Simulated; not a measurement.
**C₂H₅BF₂O: one molecule under many settings**

Aim: run C₂H₅BF₂O under a spread of inputs, and see what each costs and gives.

Method: the settings change from run to run; program: unnamed code, Gaussian basis.

## 1. The molecule

The structure was relaxed beforehand with PBE0-D4 in a triple-zeta def2 set.

SMILES `CCOB(F)F`, 11 atoms, charge 0, spin multiplicity 1.

Atoms are counted from 1 here; the program's logs count them from 0.

Bond lengths: C1–C2 1.509 Å, C1–H7 1.092 Å, C1–H8 1.092 Å, C1–H9 1.092 Å, C2–O3 1.426 Å, C2–H10 1.092 Å, C2–H11 1.093 Å, O3–B4 1.338 Å, B4–F5 1.329 Å, B4–F6 1.321 Å. Angles: C2–C1–H7 110.0°, C2–C1–H8 110.7°, C2–C1–H9 111.0°, H7–C1–H8 108.4°, H7–C1–H9 108.1°, H8–C1–H9 108.6°, C1–C2–O3 110.9°, C1–C2–H10 110.9°, C1–C2–H11 110.9°, O3–C2–H10 106.0°, O3–C2–H11 109.9°, H10–C2–H11 108.1°, C2–O3–B4 121.9°, O3–B4–F5 122.9°, O3–B4–F6 119.5°, F5–B4–F6 117.7°.

## 2. wB97X/aug-cc-pVTZ

This run has the search for lower states set to light.

The input, in.yaml:

```yaml
crystal:
  periodic: [false, false, false]
  atoms:
    - {symbol: C, position_ang: [0.351871, -0.942257, 1.033456]}
    - {symbol: C, position_ang: [-0.210834, -0.693582, -0.343990]}
    - {symbol: O, position_ang: [-0.902156, 0.552859, -0.392645]}
    - {symbol: B, position_ang: [-0.296593, 1.682575, -0.775424]}
    - {symbol: F, position_ang: [0.974423, 1.723983, -1.162381]}
    - {symbol: F, position_ang: [-0.976610, 2.814971, -0.778829]}
    - {symbol: H, position_ang: [0.823282, -1.926980, 1.072846]}
    - {symbol: H, position_ang: [-0.438928, -0.908028, 1.785014]}
    - {symbol: H, position_ang: [1.106674, -0.194817, 1.288059]}
    - {symbol: H, position_ang: [-0.946765, -1.455566, -0.607401]}
    - {symbol: H, position_ang: [0.580935, -0.710156, -1.098004]}
basis:
  gaussian: {orbitals: aug-cc-pVTZ}
hamiltonian: {xc: {name: wB97X}}
scf: {lower_state_search: light}
output: {forces: true}
```

The run is started by

```console
$ dft run in.yaml --threads 4 --pin off --events-out ev --progress --plain --max-ram 10444MiB
```

The log of the run:

```text
Functional definition: wB97X
  name "wB97X"
  cite "Chai & Head-Gordon, J. Chem. Phys. 128, 084106 (2008) doi:10.1063/1.2834918"
  cite "Becke, J. Chem. Phys. 107, 8554 (1997) doi:10.1063/1.475007"
  parameter omega = 0.3/bohr
  parameter cx = 0.157706
  parameter cx1 = 0.726479
  parameter cx2 = 1.04760
  parameter cx3 = -5.70635
  parameter cx4 = 13.2794
  parameter css1 = -4.33879
  parameter css2 = 18.2308
  parameter css3 = -31.7430
  parameter css4 = 17.2901
  parameter cos1 = 2.37031
  parameter cos2 = -11.3995
  parameter cos3 = 6.58405
  parameter cos4 = -3.78132
  # The coefficients of nought are those of the uniform gas.
  exchange = spin_sum(e_x_unif_sr(omega)*poly(b97_u_x, 1 - cx, cx1, cx2, cx3, cx4)) + cx*exact_x_sr(omega)
      + exact_x_lr(omega)
  correlation = spin_sum(e_c_pw_same_spin*poly(b97_u_same, 1, css1, css2, css3, css4))
      + integral(e_c_pw_opposite_spin*poly(b97_u_opposite, 1, cos1, cos2, cos3, cos4))
1580 factors; their error is unknown
553 factors; integrals over basis functions are off by at most 1.6e-5 eV
mean field evaluation 1: about -10312.6766 eV, gradient 6.1e1 eV
mean field evaluation 2: about -10314.3904 eV, gradient 5.7e1 eV
mean field evaluation 4: about -10319.0225 eV, gradient 2.5e0 eV
mean field evaluation 8: about -10319.0379 eV, gradient 3.4e-2 eV
mean field evaluation 16: about -10319.0086 eV, gradient 1.0e-4 eV
mean field -10319.00864727 eV, -379.2165733120 hartree, gradient 1.9e-5 eV, S^2 0.000000; 0 other end points of the search recorded, 0 dependent functions left out
the calculation of the forces begins
reference -10319.00859926 eV, -379.2165715476 hartree; 24, 24 occupied and 367, 367 virtual orbitals, 1580 factors
Total energy: -10319.00859926 eV, -379.2165715476 hartree
Atom 0 at     0.351871    -0.942257     1.033456 Å, force     0.064526    -0.039391     0.149511 eV/Å
Atom 1 at    -0.210834    -0.693582    -0.343990 Å, force     0.006545    -0.186877    -0.127679 eV/Å
Atom 2 at    -0.902156     0.552859    -0.392645 Å, force    -0.103322    -0.041616     0.035006 eV/Å
Atom 3 at    -0.296593     1.682575    -0.775424 Å, force    -0.086796    -0.051284     0.043780 eV/Å
Atom 4 at     0.974423     1.723983    -1.162381 Å, force     0.258392    -0.002702    -0.075668 eV/Å
Atom 5 at    -0.976610     2.814971    -0.778829 Å, force    -0.118391     0.230797    -0.009844 eV/Å
Atom 6 at     0.823282    -1.926980     1.072846 Å, force    -0.026932     0.059486    -0.003728 eV/Å
Atom 7 at    -0.438928    -0.908028     1.785014 Å, force     0.040608     0.001792    -0.049329 eV/Å
Atom 8 at     1.106674    -0.194817     1.288059 Å, force    -0.039008    -0.031241    -0.017192 eV/Å
Atom 9 at    -0.946765    -1.455566    -0.607401 Å, force     0.048874     0.047494     0.016859 eV/Å
Atom 10 at     0.580935    -0.710156    -1.098004 Å, force    -0.044495     0.013541     0.038285 eV/Å
Dipole moment:     0.137261    -0.499082     0.096430 e Å
```

Run time: 17 s. Hardware: 4 threads of Arm Neoverse V2, shared host; peak memory 2.1 GiB.

Largest force 0.269 eV/Å, dipole 2.53 D.

## 3. r2SCAN0/aug-cc-pVTZ

Options: D3(BJ) dispersion, the search for lower states set to off.

in.yaml, as its differences from that of step 2:

```diff
@@ -16,4 +16,3 @@
   gaussian: {orbitals: aug-cc-pVTZ}
-hamiltonian: {xc: {name: wB97X}}
-scf: {lower_state_search: light}
-output: {forces: true}
+hamiltonian: {xc: {name: r2SCAN0}, dispersion: d3bj}
+scf: {lower_state_search: off}
```

The command is unchanged.

The log of the run:

```text
Warning: the engine holds no damping parameters fitted to this dispersion correction and functional, so the run takes those fitted to r2scan0 beside the three-body term, which d3bj leaves out (hamiltonian.dispersion, under Limitations)
Functional definition: r2SCAN0
  name "r2SCAN0"
  cite "Bursch, Neugebauer, Ehlert & Grimme, J. Chem. Phys. 156, 134105 (2022) doi:10.1063/5.0086040"
  cite "Furness, Kaplan, Ning, Perdew & Sun, J. Phys. Chem. Lett. 11, 8208 (2020) doi:10.1021/acs.jpclett.0c02405"
  cite "Furness, Kaplan, Ning, Perdew & Sun, J. Phys. Chem. Lett. 11, 9248 (2020) doi:10.1021/acs.jpclett.0c03077"
  parent r2scan
  parameter a = 0.25
  parameter k0 = 0.174
  parameter k1 = 0.065
  parameter a1 = 4.9479
  exchange = (1 - a)*r2scan_x(k0 = k0, k1 = k1, a1 = a1) + a*exact_x
  correlation = r2scan_c
these checks for a lower state are left out or cut short: stability, starts, cluster_reference, orbital_swaps, neighbouring_geometries, increment
1590 factors; their error is unknown
mean field evaluation 1: about -10307.2141 eV, gradient 6.7e1 eV
mean field evaluation 2: about -10304.9047 eV, gradient 7.7e1 eV
mean field evaluation 4: about -10315.3251 eV, gradient 3.4e0 eV
mean field evaluation 8: about -10315.3476 eV, gradient 5.8e-2 eV
mean field evaluation 16: about -10315.3293 eV, gradient 5.2e-5 eV
mean field -10315.32933361 eV, -379.0813610289 hartree, gradient 5.5e-6 eV, S^2 0.000000; 0 other end points of the search recorded, 0 dependent functions left out
reference -10315.32934860 eV, -379.0813615797 hartree; 24, 24 occupied and 367, 367 virtual orbitals, 1590 factors
Total energy: -10315.38526491 eV, -379.0834164661 hartree
Checks for a lower state left out: stability, starts, cluster_reference, orbital_swaps, neighbouring_geometries, increment
```

It took 5.5 s on 4 threads of Arm Neoverse V2, shared host; peak memory 1.1 GiB.

## 4. rPW86-PBE/def2-TZVPD

Options: unrestricted orbitals, D3(BJ) with three-body dispersion.

in.yaml, as its differences from that of step 3:

```diff
@@ -15,4 +15,5 @@
 basis:
-  gaussian: {orbitals: aug-cc-pVTZ}
-hamiltonian: {xc: {name: r2SCAN0}, dispersion: d3bj}
-scf: {lower_state_search: off}
+  gaussian: {orbitals: def2-TZVPD}
+magnetization: {spin_polarized: true, initial_magnetization: 0}
+hamiltonian: {xc: {name: rPW86-PBE}, dispersion: d3bjatm}
+output: {forces: true}
```

The command is unchanged.

The log of the run:

```text
Functional definition: rPW86-PBE
  name "rPW86-PBE"
  cite "Murray, Lee & Langreth, J. Chem. Theory Comput. 5, 2754 (2009) doi:10.1021/ct900365q"
  cite "Perdew, Burke & Ernzerhof, Phys. Rev. Lett. 77, 3865 (1996) doi:10.1103/PhysRevLett.77.3865"
  parent pbe
  exchange = rpw86_x
  correlation = pbe_c
1346 factors; their error is unknown
mean field evaluation 1: about -10327.0412 eV, gradient 6.1e1 eV
mean field evaluation 2: about -10296.5609 eV, gradient 1.1e2 eV
mean field evaluation 4: about -10340.4765 eV, gradient 8.9e0 eV
mean field evaluation 8: about -10340.7189 eV, gradient 2.1e-1 eV
mean field evaluation 16: about -10340.6807 eV, gradient 3.6e-4 eV
mean field -10340.68074434 eV, -380.0130081894 hartree, gradient 4.9e-5 eV, S^2 0.000000; 0 other end points of the search recorded, 0 dependent functions left out
the calculation of the forces begins
reference -10340.68088879 eV, -380.0130134979 hartree; 24, 24 occupied and 252, 252 virtual orbitals, 1346 factors
Total energy: -10340.86095024 eV, -380.0196306339 hartree
Atom 0 at     0.351871    -0.942257     1.033456 Å, force     0.088094    -0.061811     0.189352 eV/Å
Atom 1 at    -0.210834    -0.693582    -0.343990 Å, force     0.202096    -0.544321    -0.134653 eV/Å
Atom 2 at    -0.902156     0.552859    -0.392645 Å, force    -0.695484     0.095812     0.144467 eV/Å
Atom 3 at    -0.296593     1.682575    -0.775424 Å, force    -0.087743    -0.142119     0.056840 eV/Å
Atom 4 at     0.974423     1.723983    -1.162381 Å, force     0.901882     0.034013    -0.279576 eV/Å
Atom 5 at    -0.976610     2.814971    -0.778829 Å, force    -0.496432     0.792721     0.003000 eV/Å
Atom 6 at     0.823282    -1.926980     1.072846 Å, force     0.063250    -0.123509     0.021465 eV/Å
Atom 7 at    -0.438928    -0.908028     1.785014 Å, force    -0.089422    -0.001429     0.103767 eV/Å
Atom 8 at     1.106674    -0.194817     1.288059 Å, force     0.095793     0.086181     0.042024 eV/Å
Atom 9 at    -0.946765    -1.455566    -0.607401 Å, force    -0.087186    -0.112383    -0.042010 eV/Å
Atom 10 at     0.580935    -0.710156    -1.098004 Å, force     0.105152    -0.023156    -0.104677 eV/Å
Dipole moment:     0.125850    -0.486563     0.098441 e Å
```

It took 13 s on 4 threads of Arm Neoverse V2, shared host; peak memory 0.57 GiB.

Largest force 0.945 eV/Å, dipole 2.46 D, ⟨S²⟩ 0.000.

## 5. HF/x2c-TZVPPall

Set apart from the defaults: high accuracy.

in.yaml, as its differences from that of step 4:

```diff
@@ -15,5 +15,4 @@
 basis:
-  gaussian: {orbitals: def2-TZVPD}
-magnetization: {spin_polarized: true, initial_magnetization: 0}
-hamiltonian: {xc: {name: rPW86-PBE}, dispersion: d3bjatm}
-output: {forces: true}
+  gaussian: {orbitals: x2c-TZVPPall}
+hamiltonian: {xc: {name: HF}}
+accuracy: high
```

Launched as before.

The log of the run:

```text
Functional definition: HF
  name "HF"
  cite "Fock, Z. Phys. 61, 126 (1930) doi:10.1007/BF01340294"
  parent pbe
  exchange = exact_x
  correlation = 0
4540 factors; integrals over basis functions are off by at most 3.6e-8 eV
mean field evaluation 1: about -10273.1790 eV, gradient 4.5e1 eV
mean field evaluation 2: about -10273.3385 eV, gradient 4.5e1 eV
mean field evaluation 4: about -10277.2286 eV, gradient 3.8e0 eV
mean field evaluation 8: about -10277.2746 eV, gradient 2.4e-1 eV
mean field evaluation 16: about -10277.2748 eV, gradient 1.2e-8 eV
mean field -10277.27480322 eV, -377.6828828311 hartree, gradient 1.2e-8 eV, S^2 0.000000; 0 other end points of the search recorded, 0 dependent functions left out
reference -10277.27480322 eV, -377.6828828311 hartree; 24, 24 occupied and 232, 232 virtual orbitals, 4540 factors
Total energy: -10277.27480322 eV, -377.6828828311 hartree
Relativity: scalar
```

Run time: 11 s. Hardware: 4 threads of Arm Neoverse V2, shared host; peak memory 1.8 GiB.

## 6. r2SCAN0/6-31G

Set apart from the defaults: finite nuclei, high accuracy.

in.yaml, as its differences from that of step 5:

```diff
@@ -15,4 +15,4 @@
 basis:
-  gaussian: {orbitals: x2c-TZVPPall}
-hamiltonian: {xc: {name: HF}}
+  gaussian: {orbitals: 6-31G, nuclear_model: gaussian}
+hamiltonian: {xc: {name: r2SCAN0}}
 accuracy: high
```

The command is unchanged.

The log of the run:

```text
Functional definition: r2SCAN0
  name "r2SCAN0"
  cite "Bursch, Neugebauer, Ehlert & Grimme, J. Chem. Phys. 156, 134105 (2022) doi:10.1063/5.0086040"
  cite "Furness, Kaplan, Ning, Perdew & Sun, J. Phys. Chem. Lett. 11, 8208 (2020) doi:10.1021/acs.jpclett.0c02405"
  cite "Furness, Kaplan, Ning, Perdew & Sun, J. Phys. Chem. Lett. 11, 9248 (2020) doi:10.1021/acs.jpclett.0c03077"
  parent r2scan
  parameter a = 0.25
  parameter k0 = 0.174
  parameter k1 = 0.065
  parameter a1 = 4.9479
  exchange = (1 - a)*r2scan_x(k0 = k0, k1 = k1, a1 = a1) + a*exact_x
  correlation = r2scan_c
1618 factors; integrals over basis functions are off by at most 3.8e-9 eV
mean field evaluation 1: about -10302.8352 eV, gradient 5.1e1 eV
mean field evaluation 2: about -10301.3848 eV, gradient 5.9e1 eV
mean field evaluation 4: about -10307.7023 eV, gradient 1.6e0 eV
mean field evaluation 8: about -10307.9563 eV, gradient 2.3e-1 eV
mean field evaluation 16: about -10307.9564 eV, gradient 2.6e-5 eV
mean field -10307.95641541 eV, -378.8104112826 hartree, gradient 8.1e-8 eV, S^2 0.000000; 0 other end points of the search recorded, 0 dependent functions left out
reference -10307.95641584 eV, -378.8104112983 hartree; 24, 24 occupied and 40, 40 virtual orbitals, 1618 factors
Total energy: -10307.95641584 eV, -378.8104112983 hartree
```

It took 3.4 s on 4 threads of Arm Neoverse V2, shared host.

(Part 1 of 2 ends here.)
